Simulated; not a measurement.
# C3H11NO3Ti: single points with varied inputs, part 2 of 2

Gaussian basis; the settings change from run to run. Earlier steps stand in the parts before.

### 8 PBE-QIDH/6-31G*

in.yaml

```yaml
crystal:
  periodic: [false, false, false]
  atoms:
    - {symbol: C, position_ang: [-1.427780, -1.534405, 2.112549]}
    - {symbol: O, position_ang: [-1.411892, -0.912327, 0.871014]}
    - {symbol: Ti, position_ang: [-0.497996, 0.047083, -0.332138]}
    - {symbol: N, position_ang: [-1.665885, 1.305434, -1.124745]}
    - {symbol: O, position_ang: [0.805669, 0.905906, 0.547651]}
    - {symbol: C, position_ang: [1.310926, 2.156063, 0.887229]}
    - {symbol: O, position_ang: [0.276983, -0.917666, -1.625188]}
    - {symbol: C, position_ang: [1.423837, -1.539800, -2.100824]}
    - {symbol: H, position_ang: [-2.396322, -1.375131, 2.599268]}
    - {symbol: H, position_ang: [-0.643383, -1.134807, 2.766588]}
    - {symbol: H, position_ang: [-1.273431, -2.614132, 2.006068]}
    - {symbol: H, position_ang: [-1.600298, 1.624176, -2.080704]}
    - {symbol: H, position_ang: [-2.528270, 1.626625, -0.708929]}
    - {symbol: H, position_ang: [2.332997, 2.268076, 0.508066]}
    - {symbol: H, position_ang: [0.694487, 2.959643, 0.467767]}
    - {symbol: H, position_ang: [1.337975, 2.271351, 1.976691]}
    - {symbol: H, position_ang: [2.322278, -1.141197, -1.614326]}
    - {symbol: H, position_ang: [1.516778, -1.379564, -3.180644]}
    - {symbol: H, position_ang: [1.381526, -2.619628, -1.918892]}
basis:
  gaussian: {orbitals: "6-31G*"}
hamiltonian: {xc: {name: PBE-QIDH}}
```

Launch:

```bash
> dft run in.yaml --threads 4 --pin off --events-out ev --progress --plain --max-ram 66560MiB --backend cpu
```

Log, shortened:

```text
Functional definition: PBE-QIDH
  name "PBE-QIDH"
  cite "Brémond, Sancho-García, Pérez-Jiménez & Adamo, J. Chem. Phys. 141, 031101 (2014) doi:10.1063/1.4890314"
  cite "Perdew, Burke & Ernzerhof, Phys. Rev. Lett. 77, 3865 (1996) doi:10.1103/PhysRevLett.77.3865"
[...]
1664 factors; integrals over basis functions are off by at most 9.8e-4 eV
[...]
mean field -33997.37935088 eV, -1249.3806468933 hartree, gradient 9.3e-7 eV, S^2 0.000000; 0 other end points of the search recorded, 0 dependent functions left out
12 core orbitals not correlated: weight in the atoms' cores, before any rotation towards them, 1.000 or more for the frozen orbitals, at most 0.000 for the correlated occupied ones
reference -33997.37937413 eV, -1249.3806477480 hartree; 29, 29 occupied and 122, 122 virtual orbitals, 1664 factors
second order -45.01746369 eV of doubles, -0.00000000 eV of singles
Total energy: -34012.38519536 eV, -1249.9321015069 hartree
```

Wall time 4.7 s (4 threads of AMD EPYC 7R13, shared host).

### 9 HSE06/x2c-TZVPPall

in.yaml: that of step 8 with these lines changed.

```diff
@@ -23,3 +23,3 @@
 basis:
-  gaussian: {orbitals: "6-31G*"}
-hamiltonian: {xc: {name: PBE-QIDH}}
+  gaussian: {orbitals: x2c-TZVPPall}
+hamiltonian: {xc: {name: HSE06}}
```

Launch:

```bash
> dft run in.yaml --threads 4 --pin off --events-out ev --progress --plain --max-ram 66560MiB --backend cuda --devices 0, --max-vram 37GiB
```

Log, shortened:

```text
Functional definition: HSE06
  name "HSE06"
  cite "Heyd, Scuseria & Ernzerhof, J. Chem. Phys. 118, 8207 (2003) doi:10.1063/1.1564060"
  cite "Krukau, Vydrov, Izmaylov & Scuseria, J. Chem. Phys. 125, 224106 (2006) doi:10.1063/1.2404663"
  cite "Heyd & Scuseria, J. Chem. Phys. 120, 7274 (2004) doi:10.1063/1.1668634"
  cite "Ernzerhof & Perdew, J. Chem. Phys. 109, 3313 (1998) doi:10.1063/1.476928"
  cite "Perdew, Burke & Ernzerhof, Phys. Rev. Lett. 77, 3865 (1996) doi:10.1103/PhysRevLett.77.3865"
  parent pbe
[...]
  # The whole range is PBE's own exchange, as in plane waves. The composition of these papers is wPBEh.
[...]
2310 factors; their error is unknown
170 factors; integrals over basis functions are off by at most 3.1e-7 eV
[...]
mean field -34152.59235972 eV, -1255.0846197610 hartree, gradient 1.5e-5 eV, S^2 0.000000; 0 other end points of the search recorded, 0 dependent functions left out
reference -34152.59242549 eV, -1255.0846221783 hartree; 41, 41 occupied and 394, 394 virtual orbitals, 2310 factors
Total energy: -34152.59242549 eV, -1255.0846221783 hartree
Relativity: scalar
```

It took 3.4 s on 1 × H100 (card shared with other runs) with 4 threads of AMD EPYC 7R13, shared host; peak host memory 1.1 GiB.

### 10 CCSD/def2-TZVP

Options: a grid of angular degree 47, a point charge of 0.50 e beside it, correlated electrons set to all, 4 DIIS vectors.

in.yaml: that of step 9 with these lines changed.

```diff
@@ -23,3 +23,4 @@
 basis:
-  gaussian: {orbitals: x2c-TZVPPall}
-hamiltonian: {xc: {name: HSE06}}
+  gaussian: {orbitals: def2-TZVP, final_grid: {core_spheres: 20, valence_spheres: 16, degree: 47}, point_charges: [{charge: 0.50, position_ang: [6.422, -0.790, 0.118]}]}
+hamiltonian: {xc: {name: HF}}
+correlation: {method: ccsd, electrons: all, diis_vectors: 4}
```

Launched as before.

Log, shortened:

```text
Functional definition: HF
  name "HF"
  cite "Fock, Z. Phys. 61, 126 (1930) doi:10.1007/BF01340294"
  parent pbe
[...]
2367 factors; integrals over basis functions are off by at most 1.3e-3 eV
[...]
mean field -33953.45282185 eV, -1247.7663767261 hartree, gradient 2.7e-6 eV, S^2 0.000000; 0 other end points of the search recorded, 0 dependent functions left out
reference -33953.45282185 eV, -1247.7663767261 hartree; 41, 41 occupied and 287, 287 virtual orbitals, 2367 factors
second order -53.77319402 eV of doubles, -0.00000000 eV of singles
cycle   1  -52.81272402 eV  change    9.6e-1 eV  update   2.6e-1
[...]
cycle  14  -54.81924537 eV  change    6.9e-6 eV  update   1.1e-5
Total energy: -34008.27206722 eV, -1249.7809468358 hartree
```

It took 8.5 s on 1 × H100 (card shared with other runs) with 4 threads of AMD EPYC 7R13, shared host.

T1 0.017.

### 11 All runs side by side

```
               level  charge  multiplicity               geometry  functions  energy (eV)   time
 r2SCAN50/def2-TZVPD       0             1                relaxed        415   -34034.533    6 s
    SPW92/def2-TZVPP       0             1  relaxed, point charge        435   -33904.658  3.7 s
PBE-QIDH/def2-mTZVPP       0             1                relaxed        241   -34019.919   22 s
    B97/x2c-TZVPPall       0             1                 shaken        435   -34164.448  5.5 s
    revPBE/def2-SVPD       0             1                 shaken        271   -34025.960  3.2 s
       SPW92/cc-pVDZ       0             3                relaxed        196   -33895.770   54 s
     PBE-QIDH/6-31G*       0             1                relaxed        163   -34012.385  4.7 s
  HSE06/x2c-TZVPPall       0             1                relaxed        435   -34152.592  3.4 s
      CCSD/def2-TZVP       0             1  relaxed, point charge        328   -34008.272  8.5 s
```

### 12 Summary of results

What follows sums up all 2 parts.

| quantity | value |
| --- | --- |
| runs | 9 |
| quickest | revPBE/def2-SVPD, 3.2 s |
| slowest | SPW92/cc-pVDZ, 54 s |
| spread of total energies, same state and geometry | 140.2 eV |
| dipole, same state and geometry | 0.88 to 1.00 D |

**Reading.** Run time spans a factor of 17, from revPBE/def2-SVPD to SPW92/cc-pVDZ. The jobs differ in tasks and options as well as level. Total energies at one charge and spin differ by 140 eV between levels, so only differences within one level mean anything. Some of these runs are scalar-relativistic and others not, which shifts the totals of all-electron atoms past neon by several eV an atom and more; core potentials, where a basis has them, take the core out of the total altogether. At the PBE0-D4/def2-TZVP geometry and in the same state, the sound runs without point charges leave forces up to 0.43 eV/Å (r2SCAN50/def2-TZVPD), against 3.7 eV/Å where the atoms were moved.
